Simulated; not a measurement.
# WSe2: scans of the energy surface, part 3 of 4

This session takes WSe2 and sets out to break the symmetry and see whether a relaxation comes back.

DFT PBE, scalar-relativistic, plane waves, PAW.

## 6. The undisturbed cell

The input, input.yaml:

```yaml
crystal:
  lattice:
    - [3.3206937274, 0.0, 0.0]
    - [-1.6603468637, 2.8758051261, 0.0]
    - [0.0, 0.0, 30.514652543]
  atoms:
    - { symbol: W, position: [0.3333333333, 0.6666666667, 0.125] }
    - { symbol: W, position: [0.3333333333, 0.6666666667, 0.625] }
    - { symbol: W, position: [0.6666666667, 0.3333333333, 0.375] }
    - { symbol: W, position: [0.6666666667, 0.3333333333, 0.875] }
    - { symbol: Se, position: [0.3333333333, 0.6666666667, 0.3200099617] }
    - { symbol: Se, position: [0.3333333333, 0.6666666667, 0.8200099618] }
    - { symbol: Se, position: [0.6666666667, 0.3333333333, 0.0700099617] }
    - { symbol: Se, position: [0.6666666667, 0.3333333333, 0.5700099618] }
    - { symbol: Se, position: [0.3333333333, 0.6666666667, 0.4299900382] }
    - { symbol: Se, position: [0.3333333333, 0.6666666667, 0.9299900382] }
    - { symbol: Se, position: [0.6666666667, 0.3333333333, 0.1799900382] }
    - { symbol: Se, position: [0.6666666667, 0.3333333333, 0.6799900382] }
basis:
  ecutwfc: 420
kpoints:
  mp_grid: { grid: [12, 12, 1] }
hamiltonian:
  xc: pbe
scf:
  occupations: { method: gaussian, width: 0.05 }
output:
  forces: true
  stress: true
  eigenvalues: true
  write_density: true
  write_potential: true
  elf: true
  volumetric_format: npy
```

On the command line:

```console
dft run input.yaml --threads 2 --pin off --max-ram 5120MiB --backend cpu --events-out ev --progress --plain --runs-dir out
```

What it wrote:

```text
Warning: RAYON_NUM_THREADS=2 ignored (pool sized by the plan → 2); use --threads N
Engine: dft, x86_64-unknown-linux-gnu
Pseudopotentials: kind: paw
Pseudopotential: W, paw, valence charge 14, recommended cutoff 420 eV (normal), W.paw
Pseudopotential: Se, paw, valence charge 16, recommended cutoff 420 eV (normal), Se.paw
Functional definition: PBE
  parameter kappa = 0.804
  parameter beta = 0.06672455060314922
  exchange = pbe_x(kappa = kappa, mu = beta*pi^2/3)
  correlation = pbe_c(beta = beta)
Crystal: 12 atoms, lattice volume = 291.405 Å³
Basis set: ecut = 420 eV, 5777 PW (Γ), exchange–correlation on 48×48×432 points (8 copies of the dense FFT grid, shifted against one another)
Bands: 111, of which v1, the nominal top of the filled ones, is band 92 counted from 1 (91 counted from 0)
Symmetry: 48 space group operations
Space group: P63/mmc (ITA 194), of the structure as read, at distance tolerance 6.6e-5 Å
k-points: 19 of 144
Non-local potential: W, projectors of the file, l = 0: 3, l = 1: 2, l = 2: 2, l = 3: 1
Non-local potential: Se, projectors of the file, l = 0: 2, l = 1: 2, l = 2: 3, l = 3: 1
PAW form: soft (Blöchl's): semilocal exchange-correlation on the pseudo side does not see the compensation charge
PAW one-centre angular grid: W, 590 points (default); XC on 64 Gauss nodes
PAW one-centre angular grid: Se, 590 points (default); XC on 64 Gauss nodes
Initial density: superposition of atomic densities (neutral atoms: chi_scale 0, normalization atom), corrected by the library's trained network
Initial wavefunctions: pseudopotential atomic-orbital guess
Functional: x = pbe(κ = 0.804, μ = 0.2195149727645171), c = pbe(β = 0.06672455060314922)
SCF iter   1: F=—  HF=-85298.641534 eV  |F-HF|=—  |Δ(HF+E_count)|=         —  Δρ=4.46e-3  dr2=5.84e-2  ethr=1.77e-3  ⟨swp⟩=6.2  Hψ=7634  notcnv=0  defer=22
preconditioner: auto → Resta (q_TF=auto, 2.527 Å⁻¹)  ε∞=5.6  [insulator: Δε(μ)=1.510 eV  Ē_g=8.634 eV  σ=0.050 eV  W_gap=1.00  n_scr=102 (ndim 8)  ℏωp=18.5 eV  f_vac=0.209  D(μ)=0.00/eV (n_scr^D=0)  ε∞_Penn≈5.6]
SCF iter   2: F=—  HF=-85298.652899 eV  |F-HF|=—  |Δ(HF+E_count)|=   1.14e-2  Δρ=2.53e-3  dr2=1.07e-2  ethr=3.18e-5  ⟨swp⟩=2.0  Hψ=3044  notcnv=0  defer=86
SCF iter   3: F=—  HF=-85298.659463 eV  |F-HF|=—  |Δ(HF+E_count)|=   6.56e-3  Δρ=9.87e-4  dr2=4.67e-3  ethr=5.79e-6  ⟨swp⟩=2.0  Hψ=2426  notcnv=0  defer=86
SCF iter   4: F=—  HF=-85298.660087 eV  |F-HF|=—  |Δ(HF+E_count)|=   6.24e-4  Δρ=1.96e-4  dr2=2.53e-4  ethr=2.54e-6  ⟨swp⟩=2.0  Hψ=2406  notcnv=0  defer=86
SCF iter   5: F=—  HF=-85298.660105 eV  |F-HF|=—  |Δ(HF+E_count)|=   1.84e-5  Δρ=8.87e-5  dr2=6.16e-5  ethr=1.38e-7  ⟨swp⟩=2.0  Hψ=3546  notcnv=0  defer=86
SCF iter   6: F=—  HF=-85298.660039 eV  |F-HF|=—  |Δ(HF+E_count)|=   6.58e-5  Δρ=4.23e-5  dr2=8.06e-6  ethr=3.35e-8  ⟨swp⟩=2.0  Hψ=3530  notcnv=0  defer=86
SCF iter   7: F=—  HF=-85298.660053 eV  |F-HF|=—  |Δ(HF+E_count)|=   1.35e-5  Δρ=8.91e-6  dr2=2.88e-7  ethr=4.38e-9  ⟨swp⟩=2.1  Hψ=2570  notcnv=0  defer=86
SCF iter   8: F=-85298.660054 eV  HF=-85298.660053 eV  |F-HF|=1.33e-7  |Δ(HF+E_count)|=   7.30e-7  Δρ=2.93e-6  dr2=2.85e-8  ethr=5.43e-11  ⟨swp⟩=15.2  Hψ=15808  notcnv=0
SCF 1 converged in 8 iterations: F = -85298.660054 eV  dr2 = 2.85e-8
  Residual-converged pass: ⟨swp⟩=1.0  Hψ=2185  notcnv=0  max |occ|·‖R‖ = 7.1e-9 eV (tolerance 1.0e-8 eV)  dr2=2.85e-8  dr2_onsite=3.53e-10  max |Δocc| = 3.7e-106
SCF converged after 8 iterations
Free energy (F): -85298.660054 eV
Harris-Foulkes:  -85298.660053 eV  (|F-HF|=1.33e-7)
Internal energy: -85298.660054 eV  (E = F + TS)
E sigma→0 (E₀):  -85298.660054 eV
Fermi energy:    10.476637 eV
--- Per-component energies (eV) ---
  E_band       = -3900.005954
  E_kinetic    = 2750.423885
  E_local      = -30508.862546  (includes V_loc(G=0)·N_el)
  E_nonlocal   = -4759.459563
  E_hartree    = 14556.231452
  E_xc         = -1902.522700
  E_vxc        = -1742.196259  (∫ρ·V_xc dr)
  E_paw        = -49542.402816  (= ΣΔE_a)
  E_vpaw       = 1247.631354  (= ΣTr[D̂ρ^β])
  E_aug_tail   = -0.004984  (compensation charges beyond the density's cutoff)
  E_ewald      = -15892.062782
  E_smearing   = -0.000000  (= −TS)
  E_closure    = 0.000000  (closes the sum)
  Σ components = -85298.660054   (vs F -85298.660054, Δ=0.00e0)
--- Forces (eV/Å), atoms counted from 1 ---
  atom   1  W      0.00000000     0.00000000     0.00000000
  atom   2  W      0.00000000     0.00000000    -0.00000000
  atom   3  W     -0.00000000    -0.00000000    -0.00000000
  atom   4  W      0.00000000    -0.00000000    -0.00000000
  atom   5  Se     0.00000000     0.00000000    -0.00439345
  atom   6  Se     0.00000000     0.00000000    -0.00439345
  atom   7  Se    -0.00000000    -0.00000000    -0.00439345
  atom   8  Se    -0.00000000    -0.00000000    -0.00439345
  atom   9  Se    -0.00000000     0.00000000     0.00439345
  atom  10  Se     0.00000000     0.00000000     0.00439345
  atom  11  Se    -0.00000000    -0.00000000     0.00439345
  atom  12  Se    -0.00000000    -0.00000000     0.00439345
  max |Σ_I F_I| component: 1.39e-17 eV/Å
--- Stress (GPa, compression-positive) ---
        0.015059       0.000000       0.000000
        0.000000       0.015059       0.000000
        0.000000       0.000000       0.032156
  P = ⅓ Tr σ = 0.0208 GPa (0.208 kbar)
--- Band table (eV; the first three rows and the last of 19) ---
  k-point 0: bands = ["-64.2829", "-64.2829", "-64.2829", "-64.2829", "-37.8058", "-37.8058", "-37.8058", "-37.8058", "-37.8058", "-37.8058", "-37.8058", "-37.8058", "-37.8053", "-37.8053", "-37.8053", "-37.8053", "-37.8053", "-37.8053", "-37.8053", "-37.8053", "-37.7734", "-37.7734", "-37.7734", "-37.7734", "-37.7734", "-37.7734", "-37.7734", "-37.7734", "-37.7723", "-37.7723", "-37.7723", "-37.7723", "-37.7723", "-37.7723", "-37.7723", "-37.7723", "-37.7602", "-37.7602", "-37.7602", "-37.7602", "-37.7582", "-37.7582", "-37.7582", "-37.7582", "-28.5453", "-28.5452", "-28.5452", "-28.5452", "-28.4385", "-28.4385", "-28.4385", "-28.4385", "-28.4385", "-28.4385", "-28.4385", "-28.4385", "-4.9828", "-4.9708", "-4.9708", "-4.9584", "-3.7634", "-3.7410", "-3.7410", "-3.7190", "3.4833", "3.5896", "3.5896", "3.7063", "7.1991", "7.3803", "7.3803", "7.3809", "7.3809", "7.3809", "7.3809", "7.3815", "7.3815", "7.5446", "7.5446", "7.9808", "8.4827", "8.4827", "8.4847", "8.4847", "8.4847", "8.4847", "8.4867", "8.4867", "9.1849", "9.4619", "9.4619", "9.6366", "12.6130", "12.6130", "12.6153", "12.6153", "12.6153", "12.6153", "12.6180", "12.6180", "12.7696", "12.7696", "12.7795", "12.7795", "12.7795", "12.7795", "12.7891", "12.7891", "14.0131", "14.3666", "14.3666"]
  k-point 1: bands = ["-64.2823", "-64.2823", "-64.2823", "-64.2823", "-37.8057", "-37.8057", "-37.8057", "-37.8057", "-37.8055", "-37.8055", "-37.8055", "-37.8055", "-37.8053", "-37.8053", "-37.8053", "-37.8053", "-37.8050", "-37.8050", "-37.8050", "-37.8050", "-37.7735", "-37.7735", "-37.7735", "-37.7735", "-37.7735", "-37.7735", "-37.7735", "-37.7735", "-37.7725", "-37.7725", "-37.7725", "-37.7725", "-37.7723", "-37.7723", "-37.7723", "-37.7723", "-37.7601", "-37.7601", "-37.7601", "-37.7601", "-37.7581", "-37.7581", "-37.7581", "-37.7581", "-28.5424", "-28.5423", "-28.5423", "-28.5423", "-28.4528", "-28.4528", "-28.4528", "-28.4528", "-28.4418", "-28.4418", "-28.4418", "-28.4418", "-4.8824", "-4.8704", "-4.8704", "-4.8580", "-3.7122", "-3.6905", "-3.6905", "-3.6690", "3.6137", "3.7198", "3.7198", "3.8367", "7.0409", "7.0703", "7.0714", "7.0714", "7.0726", "7.3183", "7.3183", "7.4775", "7.4784", "7.4784", "7.4794", "7.6018", "8.3105", "8.3129", "8.3129", "8.3152", "8.4646", "8.5140", "8.5140", "8.6473", "9.1817", "9.4212", "9.4212", "9.5606", "12.2775", "12.3370", "12.3370", "12.3670", "12.4169", "12.4341", "12.4341", "12.4686", "12.6371", "12.6485", "12.6485", "12.6609", "12.7870", "12.7932", "12.7932", "12.7983", "14.5771", "14.8914", "14.8914"]
  k-point 2: bands = ["-64.2807", "-64.2807", "-64.2807", "-64.2807", "-37.8056", "-37.8056", "-37.8056", "-37.8056", "-37.8054", "-37.8054", "-37.8054", "-37.8054", "-37.8047", "-37.8047", "-37.8047", "-37.8047", "-37.8043", "-37.8043", "-37.8043", "-37.8043", "-37.7736", "-37.7736", "-37.7736", "-37.7736", "-37.7736", "-37.7736", "-37.7736", "-37.7736", "-37.7729", "-37.7729", "-37.7729", "-37.7729", "-37.7724", "-37.7724", "-37.7724", "-37.7724", "-37.7598", "-37.7598", "-37.7598", "-37.7598", "-37.7577", "-37.7577", "-37.7577", "-37.7577", "-28.5344", "-28.5344", "-28.5344", "-28.5344", "-28.4916", "-28.4916", "-28.4916", "-28.4916", "-28.4509", "-28.4509", "-28.4509", "-28.4509", "-4.5945", "-4.5828", "-4.5828", "-4.5706", "-3.5660", "-3.5461", "-3.5461", "-3.5266", "3.9771", "4.0814", "4.0814", "4.1979", "6.3228", "6.3256", "6.3256", "6.3289", "6.6369", "6.8080", "6.8080", "6.9570", "7.7463", "7.7482", "7.7482", "7.7502", "7.9071", "7.9102", "7.9102", "7.9131", "8.2676", "8.3794", "8.3794", "8.5656", "9.0856", "9.2106", "9.2106", "9.2785", "11.6299", "11.8013", "11.8013", "12.0427", "12.1257", "12.2690", "12.2690", "12.3296", "12.3394", "12.3535", "12.3535", "12.3681", "13.1786", "13.1910", "13.1910", "13.2029", "15.2996", "15.6499", "15.6499"]
  k-point 18: bands = ["-64.2729", "-64.2729", "-64.2729", "-64.2729", "-37.8041", "-37.8041", "-37.8041", "-37.8041", "-37.8031", "-37.8031", "-37.8031", "-37.8031", "-37.8030", "-37.8030", "-37.8030", "-37.8030", "-37.8029", "-37.8029", "-37.8029", "-37.8029", "-37.7751", "-37.7751", "-37.7751", "-37.7751", "-37.7743", "-37.7743", "-37.7743", "-37.7743", "-37.7734", "-37.7734", "-37.7734", "-37.7734", "-37.7733", "-37.7733", "-37.7733", "-37.7733", "-37.7583", "-37.7583", "-37.7583", "-37.7583", "-37.7560", "-37.7560", "-37.7560", "-37.7560", "-28.5962", "-28.5962", "-28.5962", "-28.5962", "-28.5723", "-28.5723", "-28.5723", "-28.5723", "-28.4964", "-28.4964", "-28.4964", "-28.4964", "-2.7848", "-2.7848", "-2.7848", "-2.7848", "-2.6568", "-2.6568", "-2.6568", "-2.6568", "4.4163", "4.4276", "4.4276", "4.4392", "4.5256", "4.5256", "4.5260", "4.5260", "5.4003", "5.4181", "5.4181", "5.4355", "5.9856", "5.9856", "5.9929", "5.9929", "6.4612", "6.4612", "6.4730", "6.4730", "7.3848", "7.3848", "7.3904", "7.3904", "9.6969", "9.7177", "9.7177", "9.7396", "11.2676", "11.2676", "11.2676", "11.2676", "12.3907", "12.5342", "12.5342", "12.6934", "13.1448", "13.1448", "13.1560", "13.1560", "14.4952", "14.4952", "14.5437", "14.5437", "15.4888", "15.4888", "15.5705"]
```

Run time: 15 s. Hardware: 2 threads of Intel Xeon Platinum 8488C (Sapphire Rapids), shared host; peak memory 0.99 GiB.

Density in a lattice plane of the grid's cell (edges 3.32 and 30.51 Å, at 0.333 of the third edge), which holds W and Se.

Ten even steps from ' ' (0.01 e/Å³) to '@' (3.31 e/Å³):
```
            
..  ..::**::
..  ..::**::
            
            
      ::%%::
..  ....::..
..  ....::..
      --@@::
            
            
..  ..::**::
..  ..::**::
            
            
      --@@--
..  ....::..
..  ....::..
      --@@--
            
```
Columns run along the first of these edges and rows up along the second, over one cell in 6 and 20 even steps from the bottom left corner. Atoms in the plane (fractional): W at (0.67, 0.38), W at (0.67, 0.88), Se at (0.67, 0.07), Se at (0.67, 0.57), Se at (0.67, 0.18), Se at (0.67, 0.68).

ELF in the same plane.

Ten even steps from '0' (0.01) to '9' (0.85):
```
787202
464363
464363
787202
000000
707999
414777
414777
707999
000000
787202
464363
464363
787202
000000
707999
414777
414777
707999
000000
```
Columns run along the first of these edges and rows up along the second, over one cell in 6 and 20 even steps from the bottom left corner. Atoms in the plane (fractional): W at (0.67, 0.38), W at (0.67, 0.88), Se at (0.67, 0.07), Se at (0.67, 0.57), Se at (0.67, 0.18), Se at (0.67, 0.68).

Both are smooth fields of the valence electrons: close to the nuclei they are not physical.

Maxima of ELF outside the ion cores: 0.89 beside Se, off the lines to its neighbours, 0.9 Å from Se; 0.80 on the Se–W line, 0.9 Å from Se; 0.50 between the atoms, 1.9 Å from W.

The cell is repeated 2 times, 12 atoms in all. Reference values: F = -85298.6601 eV; pressure 0.02 GPa; largest force 0.004 eV/Å; gap on the mesh 1.48 eV.

## 7. Breaking the symmetry

A zone-boundary wave of random shape, sigma 0.02 Å. Displacements in the unstrained cell, with the mean shift removed:

```tsv
atom	ux (Å)	uy (Å)	uz (Å)
W1	0.004	0.014	0.024
W2	-0.004	-0.014	-0.024
W3	0.010	0.010	-0.025
W4	-0.010	-0.010	0.025
Se5	-0.027	-0.004	0.014
Se6	0.027	0.004	-0.014
Se7	-0.008	-0.013	0.014
Se8	0.008	0.013	-0.014
Se9	0.003	-0.006	0.012
Se10	-0.003	0.006	-0.012
Se11	-0.018	-0.012	0.034
Se12	0.018	0.012	-0.034
```

## 8. Single point of the disturbed structure

The input, input.yaml:

```yaml
crystal:
  lattice:
    - [3.3206937274, 0.0, 0.0]
    - [-1.6603468637, 2.8758051261, 0.0]
    - [0.0, 0.0, 30.514652543]
  atoms:
    - { symbol: W, position: [0.3370841039, 0.6716685954, 0.1257778709] }
    - { symbol: W, position: [0.3295825628, 0.661664738, 0.6242221291] }
    - { symbol: W, position: [0.671280847, 0.3367711722, 0.3741678112] }
    - { symbol: W, position: [0.6620524864, 0.3298954944, 0.8758321888] }
    - { symbol: Se, position: [0.3245930872, 0.6651577327, 0.3204692993] }
    - { symbol: Se, position: [0.3420735795, 0.6681756006, 0.8195506243] }
    - { symbol: Se, position: [0.6621309904, 0.3287876533, 0.0704540435] }
    - { symbol: Se, position: [0.6712023429, 0.3378790134, 0.56956588] }
    - { symbol: Se, position: [0.3331211285, 0.6647149624, 0.430398867] }
    - { symbol: Se, position: [0.3335455382, 0.6686183709, 0.9295812095] }
    - { symbol: Se, position: [0.6592456971, 0.3291050446, 0.1810987706] }
    - { symbol: Se, position: [0.6740876362, 0.337561622, 0.6788813058] }
basis:
  ecutwfc: 420
kpoints:
  mp_grid: { grid: [12, 12, 1] }
hamiltonian:
  xc: pbe
scf:
  occupations: { method: gaussian, width: 0.05 }
output:
  forces: true
  stress: true
  eigenvalues: true
```

On the command line:

```console
dft run input.yaml --threads 2 --pin off --max-ram 5120MiB --backend cpu --events-out ev --progress --plain --runs-dir out
```

What it wrote, shortened:

```text
Warning: RAYON_NUM_THREADS=2 ignored (pool sized by the plan → 2); use --threads N
[...]
[... 4 set-up lines as earlier in the session ...]
[...]
Crystal: 12 atoms, lattice volume = 291.405 Å³
[...]
  atom   5  Se     0.34527059     0.14559551    -0.59740367
  atom   6  Se    -0.28119639    -0.11106244     0.50709491
  atom   7  Se     0.10438750     0.24018550     0.15603454
  atom   8  Se    -0.11041658    -0.24771546    -0.18874399
[...]
--- Stress (GPa, compression-positive) ---
        0.111060       0.033176      -0.063675
        0.033176       0.087913      -0.050281
       -0.063675      -0.050281       0.156205
  P = ⅓ Tr σ = 0.1184 GPa (1.184 kbar)
--- Band table (eV; the first three rows and the last of 74) ---
[...]
```

It took 79 s on 2 threads of Intel Xeon Platinum 8488C (Sapphire Rapids), shared host; peak memory 1.8 GiB.

(Part 3 of 4 ends here.)
